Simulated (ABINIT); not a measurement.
Si2Ru in ABINIT: the effect of functional

Crystal: Si2Ru.

```
Ru Si
1.0
     0.00000    2.84129    2.84129
     2.84129    0.00000    2.84129
     2.84129    2.84129    0.00000
Ru Si
1 2
Direct
  0.00000 0.00000 0.00000
  0.75000 0.75000 0.75000
  0.25000 0.25000 0.25000
```

The cell comes from a database or a generator and needn't be the stable form of this composition.

Alike in all runs:

| Quantity | Value |
| --- | --- |
| Program | ABINIT 10.8.3 (patched build) |
| Task | equation of state |
| k mesh | 8 × 8 × 8 |
| Occupations | fermi-dirac, width 0.05 eV |
| Spin | no spin polarisation |

Q: One run gave: V0 of scaled cells 14.97 Å³/atom; B0 182 GPa. Which functional did it use?
A. r2SCAN
B. PBEsol
C. LDA

A: A.

| functional | potentials or basis | cutoff | V0 of scaled cells (Å³/atom) | B0 (GPa) |
| --- | --- | --- | --- | --- |
| LDA | JTH PAW LDA v2.0 | 408 eV | 14.62 | 189 |
| PBEsol | JTH PAW PBE v2.0 | 408 eV | 14.87 | 185 |
| r2SCAN | JTH PAW PBE v2.0 | 490 eV | 14.97 | 182 |

Caveats: pressures at fixed basis lie under the slope of the energies; the PAW data sets were made with another functional, which shifts forces and pressure a little (some runs).

Runs at the PBE level aren't shown here.

Wall times with 3 atoms in the input: LDA equation of state, 1.8 min; PBEsol equation of state, 3.7 min; r2SCAN equation of state, 12 min. They ran on one thread of Arm Neoverse V1. Launch command: `abinit run.abi > log 2>&1`. The times give a sense of scale, and aren't a controlled comparison. The hosts were shared with other jobs.
